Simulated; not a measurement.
# SrC2: a listed cell, distorted in several ways

Aim: see how energy, forces, stress and gap of SrC2 answer to moves of single atoms, random distortions, further strains and shifts, distortions that keep the symmetry. Nothing is relaxed unless a step says so.

Computed with an electronic-structure code (DFT PBE, scalar-relativistic, plane waves, PAW, unless a step's input says otherwise).

**1. The system as given**

The structure is trigonal, space group R-3m (No. 166). Conventional cell: a = 5.035 Å, b = 5.035 Å, c = 6.920 Å, α = 90.00°, β = 90.00°, γ = 120.00°. Sr (site symmetry -3m) is surrounded by 8 C at 2.83 to 2.95 Å. C (site symmetry 3m) has 1 C at 1.27 Å as nearest neighbours.

Structure file:

```
Sr C
1.0
     2.51733    1.45338    2.30666
    -2.51733    1.45338    2.30666
     0.00000   -2.90676    2.30666
Sr C
1 2
Cartesian
  0.0000 0.0000 0.0000
  0.0000 0.0000 4.0936
  0.0000 0.0000 2.8264
```

The structure comes from the Materials Project (structure only).

**2. A random distortion, cell strained**

Against the listed cell: strain xx, yy, zz, yz, xz, xy = -4.8, -0.9, -5.7, +1.7, +0.4, +3.0 %; atoms moved by 0.06 Å root mean square, at most 0.08 Å.

input.yaml

```yaml
crystal:
  lattice:
    - [2.4481475815, 1.5546868293, 2.2092513701]
    - [-2.3443368956, 1.4036472933, 2.1911266257]
    - [-0.0788987322, -2.8412479396, 2.1264154995]
  atoms:
    - { symbol: Sr, position: [-3.4218e-06, -0.0005158704, -0.0159850736] }
    - { symbol: C, position: [0.5878575566, 0.5999418099, 0.6103544458] }
    - { symbol: C, position: [0.4121444201, 0.4005726155, 0.4056291827] }
basis:
  ecutwfc: 420
kpoints:
  mp_grid: { grid: [9, 9, 9] }
hamiltonian:
  xc: pbe
scf:
  occupations: { method: gaussian, width: 0.02 }
output:
  forces: true
  stress: true
  eigenvalues: true
```

Launch:

```sh
$ dft run input.yaml --threads 1 --pin off --max-ram 1331MiB --backend cpu --events-out ev --progress --plain --runs-dir out
```

The log of the run, shortened:

```text
Warning: RAYON_NUM_THREADS=1 ignored (pool sized by the plan → 1); use --threads N
[...]
Pseudopotentials: kind: paw
Pseudopotential: Sr, paw, valence charge 10, recommended cutoff 420 eV (normal), Sr.paw
Pseudopotential: C, paw, valence charge 4, recommended cutoff 420 eV (normal), C.paw
Functional definition: PBE
[...]
Crystal: 3 atoms, lattice volume = 44.990 Å³
Basis set: ecut = 420 eV, 877 PW (Γ), exchange–correlation on 50×48×48 points (8 copies of the dense FFT grid, shifted against one another)
Bands: 13, of which v1, the nominal top of the filled ones, is band 9 counted from 1 (8 counted from 0)
Symmetry: 1 space group operations
Space group: P1 (ITA 1), of the structure as read, at distance tolerance 3.6e-5 Å
k-points: 365 of 729 (time reversal used)
[...]
SCF iter   1: F=—  HF=-4045.402072 eV  |F-HF|=—  |Δ(HF+E_count)|=         —  Δρ=3.92e-3  dr2=1.20e-2  ethr=1.77e-3  ⟨swp⟩=7.6  Hψ=36321  notcnv=0
[...]
SCF iter   6: F=-4045.403298 eV  HF=-4045.403298 eV  |F-HF|=2.24e-9  |Δ(HF+E_count)|=   1.00e-6  Δρ=7.20e-6  dr2=1.83e-8  ethr=5.56e-10  ⟨swp⟩=7.9  Hψ=27056  notcnv=0
[...]
SCF converged after 6 iterations
Free energy (F): -4045.403298 eV
[...]
E sigma→0 (E₀):  -4045.403298 eV
Fermi energy:    8.505689 eV
[...]
--- Forces (eV/Å), atoms counted from 1 ---
  atom   1  Sr     0.04845000    -0.08722551     0.38730462
  atom   2  C      0.18585559     0.18450390    -0.65839794
  atom   3  C     -0.23430699    -0.09728890     0.27108664
[...]
--- Stress (GPa, compression-positive) ---
        6.572092      -2.529338      -1.806867
       -2.529338       6.275792      -0.795485
       -1.806867      -0.795486      15.549747
  P = ⅓ Tr σ = 9.4659 GPa (94.659 kbar)
--- Band table (eV; the first three rows and the last of 365) ---
  k-point 0: bands = ["-25.7667", "-7.6500", "-7.6326", "-7.5199", "-5.2991", "5.2052", "5.3901", "6.8856", "7.1937", "9.1682", "9.2730", "14.3740", "14.6409"]
[...]
```

Wall time 30 s (1 thread of an x86-64 CPU, shared host); peak memory 0.53 GiB.

Sizes of the forces (eV/Å): Sr1 0.40, C2 0.71, C3 0.37.

**3. A distortion that keeps the symmetry**

What differs from the listed cell: strain xx, yy, zz, yz, xz, xy = +4.3, +4.3, +5.8, +0.0, +0.0, +0.0 %; atoms moved by 0.10 Å root mean square, at most 0.12 Å.

input.yaml

```yaml
crystal:
  lattice:
    - [2.6266278774, 1.5164843122, 2.4414176054]
    - [-2.6266278774, 1.5164843122, 2.4414176054]
    - [0.0, -3.0329686242, 2.4414176054]
  atoms:
    - { symbol: Sr, position: [0.0, 0.0, 0.0] }
    - { symbol: C, position: [0.6092566581, 0.6092566581, 0.6092566581] }
    - { symbol: C, position: [0.3907433419, 0.3907433419, 0.3907433419] }
basis:
  ecutwfc: 420
kpoints:
  mp_grid: { grid: [9, 9, 9] }
hamiltonian:
  xc: pbe
scf:
  occupations: { method: gaussian, width: 0.02 }
output:
  forces: true
  stress: true
  eigenvalues: true
```

Launch:

```sh
$ dft run input.yaml --threads 1 --pin off --max-ram 1331MiB --backend cpu --events-out ev --progress --plain --runs-dir out
```

The log of the run, shortened:

```text
Warning: RAYON_NUM_THREADS=1 ignored (pool sized by the plan → 1); use --threads N
[...]
Pseudopotentials: kind: paw
Pseudopotential: Sr, paw, valence charge 10, recommended cutoff 420 eV (normal), Sr.paw
Pseudopotential: C, paw, valence charge 4, recommended cutoff 420 eV (normal), C.paw
Functional definition: PBE
[...]
Crystal: 3 atoms, lattice volume = 58.349 Å³
Basis set: ecut = 420 eV, 1137 PW (Γ), exchange–correlation on 54×54×54 points (8 copies of the dense FFT grid, shifted against one another)
Bands: 13, of which v1, the nominal top of the filled ones, is band 9 counted from 1 (8 counted from 0)
Symmetry: 12 space group operations
Space group: R-3m (ITA 166), of the structure as read, at distance tolerance 3.9e-5 Å
k-points: 85 of 729
[...]
SCF iter   1: F=—  HF=-4043.393296 eV  |F-HF|=—  |Δ(HF+E_count)|=         —  Δρ=4.02e-3  dr2=1.73e-2  ethr=1.77e-3  ⟨swp⟩=9.6  Hψ=8406  notcnv=0
[...]
SCF iter   6: F=-4043.390897 eV  HF=-4043.390897 eV  |F-HF|=1.22e-9  |Δ(HF+E_count)|=   1.18e-7  Δρ=1.70e-6  dr2=9.23e-10  ethr=5.56e-10  ⟨swp⟩=6.7  Hψ=5627  notcnv=0
[...]
SCF converged after 6 iterations
Free energy (F): -4043.390897 eV
[...]
E sigma→0 (E₀):  -4043.390897 eV
Fermi energy:    5.880907 eV
[...]
--- Forces (eV/Å), atoms counted from 1 ---
  atom   1  Sr    -0.00000000    -0.00000000     0.00000000
  atom   2  C      0.00000000    -0.00000000    -8.84133026
  atom   3  C      0.00000000     0.00000000     8.84133026
[...]
--- Stress (GPa, compression-positive) ---
       -4.157434      -0.000000       0.000000
       -0.000000      -4.157434      -0.000000
        0.000000      -0.000000     -43.249030
  P = ⅓ Tr σ = -17.1880 GPa (-171.880 kbar)
--- Band table (eV; the first three rows and the last of 85) ---
  k-point 0: bands = ["-28.9542", "-10.8619", "-10.8619", "-10.8008", "-5.8214", "1.2979", "3.4474", "5.4108", "5.4108", "6.3510", "6.3510", "10.6745", "10.6745"]
[...]
```

It took 6.4 s on 1 thread of an x86-64 CPU, shared host; peak memory 0.36 GiB.

**4. A single atom displaced**

The change: atom 1 (Sr) moved by 0.23 Å.

input.yaml

```yaml
crystal:
  lattice:
    - [2.5173255999, 1.4533786128, 2.3066623887]
    - [-2.5173255999, 1.4533786128, 2.3066623887]
    - [0.0, -2.9067572255, 2.3066623887]
  atoms:
    - { symbol: Sr, position: [-0.0589216787, -0.0082885782, 0.0146754774] }
    - { symbol: C, position: [0.591558, 0.591558, 0.591558] }
    - { symbol: C, position: [0.408442, 0.408442, 0.408442] }
basis:
  ecutwfc: 420
kpoints:
  mp_grid: { grid: [9, 9, 9] }
hamiltonian:
  xc: pbe
scf:
  occupations: { method: gaussian, width: 0.02 }
output:
  forces: true
  stress: true
  eigenvalues: true
```

Launch:

```sh
$ dft run input.yaml --threads 1 --pin off --max-ram 1331MiB --backend cpu --events-out ev --progress --plain --runs-dir out
```

The log of the run, shortened:

```text
Warning: RAYON_NUM_THREADS=1 ignored (pool sized by the plan → 1); use --threads N
[...]
Pseudopotentials: kind: paw
Pseudopotential: Sr, paw, valence charge 10, recommended cutoff 420 eV (normal), Sr.paw
Pseudopotential: C, paw, valence charge 4, recommended cutoff 420 eV (normal), C.paw
Functional definition: PBE
[...]
Crystal: 3 atoms, lattice volume = 50.635 Å³
Basis set: ecut = 420 eV, 979 PW (Γ), exchange–correlation on 50×50×50 points (8 copies of the dense FFT grid, shifted against one another)
Bands: 13, of which v1, the nominal top of the filled ones, is band 9 counted from 1 (8 counted from 0)
Symmetry: 1 space group operations
Space group: P1 (ITA 1), of the structure as read, at distance tolerance 3.7e-5 Å
k-points: 365 of 729 (time reversal used)
[...]
SCF iter   1: F=—  HF=-4045.584990 eV  |F-HF|=—  |Δ(HF+E_count)|=         —  Δρ=3.48e-3  dr2=1.15e-2  ethr=1.77e-3  ⟨swp⟩=7.8  Hψ=36312  notcnv=0
[...]
SCF iter   6: F=-4045.587192 eV  HF=-4045.587192 eV  |F-HF|=1.77e-9  |Δ(HF+E_count)|=   2.03e-8  Δρ=3.19e-6  dr2=2.90e-9  ethr=3.02e-10  ⟨swp⟩=4.4  Hψ=23664  notcnv=0
[...]
SCF converged after 6 iterations
Free energy (F): -4045.587192 eV
[...]
E sigma→0 (E₀):  -4045.587192 eV
Fermi energy:    7.351856 eV
[...]
--- Forces (eV/Å), atoms counted from 1 ---
  atom   1  Sr     0.14728724     0.17927141     0.35977557
  atom   2  C     -0.05934951    -0.11049785    -0.42215109
  atom   3  C     -0.08790778    -0.06873901     0.06237872
[...]
--- Stress (GPa, compression-positive) ---
        0.300169       0.226233      -0.221258
        0.226233       0.723242       0.031152
       -0.221258       0.031152       0.055385
  P = ⅓ Tr σ = 0.3596 GPa (3.596 kbar)
--- Band table (eV; the first three rows and the last of 365) ---
  k-point 0: bands = ["-27.4304", "-9.3291", "-9.3154", "-9.2268", "-6.2639", "3.9462", "4.0752", "5.6576", "5.7044", "8.2616", "8.4738", "12.6631", "12.8085"]
[...]
```

It took 37 s on 1 thread of an x86-64 CPU, shared host; peak memory 0.55 GiB.

**5. A change within a subgroup**

What differs from the listed cell: strain xx, yy, zz, yz, xz, xy = +0.7, -0.4, +3.1, -0.6, +0.0, +0.0 %; atoms moved by 0.10 Å root mean square, at most 0.13 Å.

input.yaml

```yaml
crystal:
  lattice:
    - [2.5355762105, 1.434215902, 2.3711065382]
    - [-2.5355762105, 1.434215902, 2.3711065382]
    - [0.0, -2.9065609332, 2.3951308866]
  atoms:
    - { symbol: Sr, position: [-0.0260500585, 0.0260500585, 0.0] }
    - { symbol: C, position: [0.5961353121, 0.5700852536, 0.592495177] }
    - { symbol: C, position: [0.4299147464, 0.4038646879, 0.407504823] }
basis:
  ecutwfc: 420
kpoints:
  mp_grid: { grid: [9, 9, 9] }
hamiltonian:
  xc: pbe
scf:
  occupations: { method: gaussian, width: 0.02 }
output:
  forces: true
  stress: true
  eigenvalues: true
  populations: true
```

Launch:

```sh
$ dft run input.yaml --threads 1 --pin off --max-ram 1331MiB --backend cpu --events-out ev --progress --plain --runs-dir out
```

The log of the run, shortened:

```text
Warning: RAYON_NUM_THREADS=1 ignored (pool sized by the plan → 1); use --threads N
[...]
Pseudopotentials: kind: paw
Pseudopotential: Sr, paw, valence charge 10, recommended cutoff 420 eV (normal), Sr.paw
Pseudopotential: C, paw, valence charge 4, recommended cutoff 420 eV (normal), C.paw
Functional definition: PBE
[...]
Crystal: 3 atoms, lattice volume = 52.369 Å³
Basis set: ecut = 420 eV, 1053 PW (Γ), exchange–correlation on 54×54×54 points (8 copies of the dense FFT grid, shifted against one another)
Bands: 13, of which v1, the nominal top of the filled ones, is band 9 counted from 1 (8 counted from 0)
Symmetry: 2 space group operations
Space group: C2 (ITA 5), of the structure as read, at distance tolerance 3.7e-5 Å
k-points: 205 of 729 (time reversal used)
[...]
SCF iter   1: F=—  HF=-4045.533277 eV  |F-HF|=—  |Δ(HF+E_count)|=         —  Δρ=3.27e-3  dr2=1.10e-2  ethr=1.77e-3  ⟨swp⟩=7.8  Hψ=20516  notcnv=0
[...]
SCF converged after 6 iterations
Free energy (F): -4045.536572 eV
[...]
E sigma→0 (E₀):  -4045.536572 eV
Fermi energy:    7.135992 eV
[...]
--- Forces (eV/Å), atoms counted from 1 ---
  atom   1  Sr     0.22285802     0.00000000     0.00000000
  atom   2  C     -0.11139632     0.02097524     2.74130561
  atom   3  C     -0.11139632    -0.02097524    -2.74130561
[...]
--- Stress (GPa, compression-positive) ---
       -0.945133       0.000000       0.000000
        0.000000      -0.968791      -1.042561
        0.000000      -1.042562       5.867046
  P = ⅓ Tr σ = 1.3177 GPa (13.177 kbar)
--- Band table (eV; the first three rows and the last of 205) ---
  k-point 0: bands = ["-27.9650", "-9.8527", "-9.8458", "-9.7680", "-6.6931", "3.7148", "3.7995", "5.1791", "5.2062", "8.1283", "8.3357", "11.9836", "12.2500"]
[...]
--- Löwdin populations: 3 sites ---
  site symbol       q [e]
     0     Sr      8.3454
     1      C      4.7062
     2      C      4.7062
  spilling = 0.013453 (of n_electrons = 18.000000)
```

Run time: 29 s. Hardware: 1 thread of an x86-64 CPU, shared host; peak memory 0.45 GiB.

Site by site:

| atom | Löwdin electrons |
| --- | --- |
| Sr1 | 8.35 |
| C2 | 4.71 |
| C3 | 4.71 |

The Löwdin counts miss 0.24 of the 18 electrons, which the atomic orbitals do not span, so they are no charges.

**6. All points side by side**

```
step                                  case  energy (meV/atom)  pressure (GPa)  largest force (eV/Å)  gap on the mesh (eV)
   2    a random distortion, cell strained               +0.0             9.5                  0.71                  1.33
   3  a distortion that keeps the symmetry             +670.8           -17.2                  8.84                  0.94
   4               a single atom displaced              -61.3             0.4                  0.44                  1.82
   5            a change within a subgroup              -44.4             1.3                  2.74                  1.98
```

Energies are counted from step 2, with the smearing taken to zero. 

What this shows: Among the distorted cells of the listed formula and level the largest force, 8.84 eV/Å, comes in step 3, shared by 2 atoms. The pressure is 9.5 GPa in the smallest cell and -17.2 GPa in the largest; between them shape and moved atoms count too. Among the distorted cells of the listed formula and level the gap runs from 0.94 eV to 1.98 eV.

These are semilocal Kohn-Sham gaps, which aren't the measured quantity. Such gaps usually fall short of the measured ones.
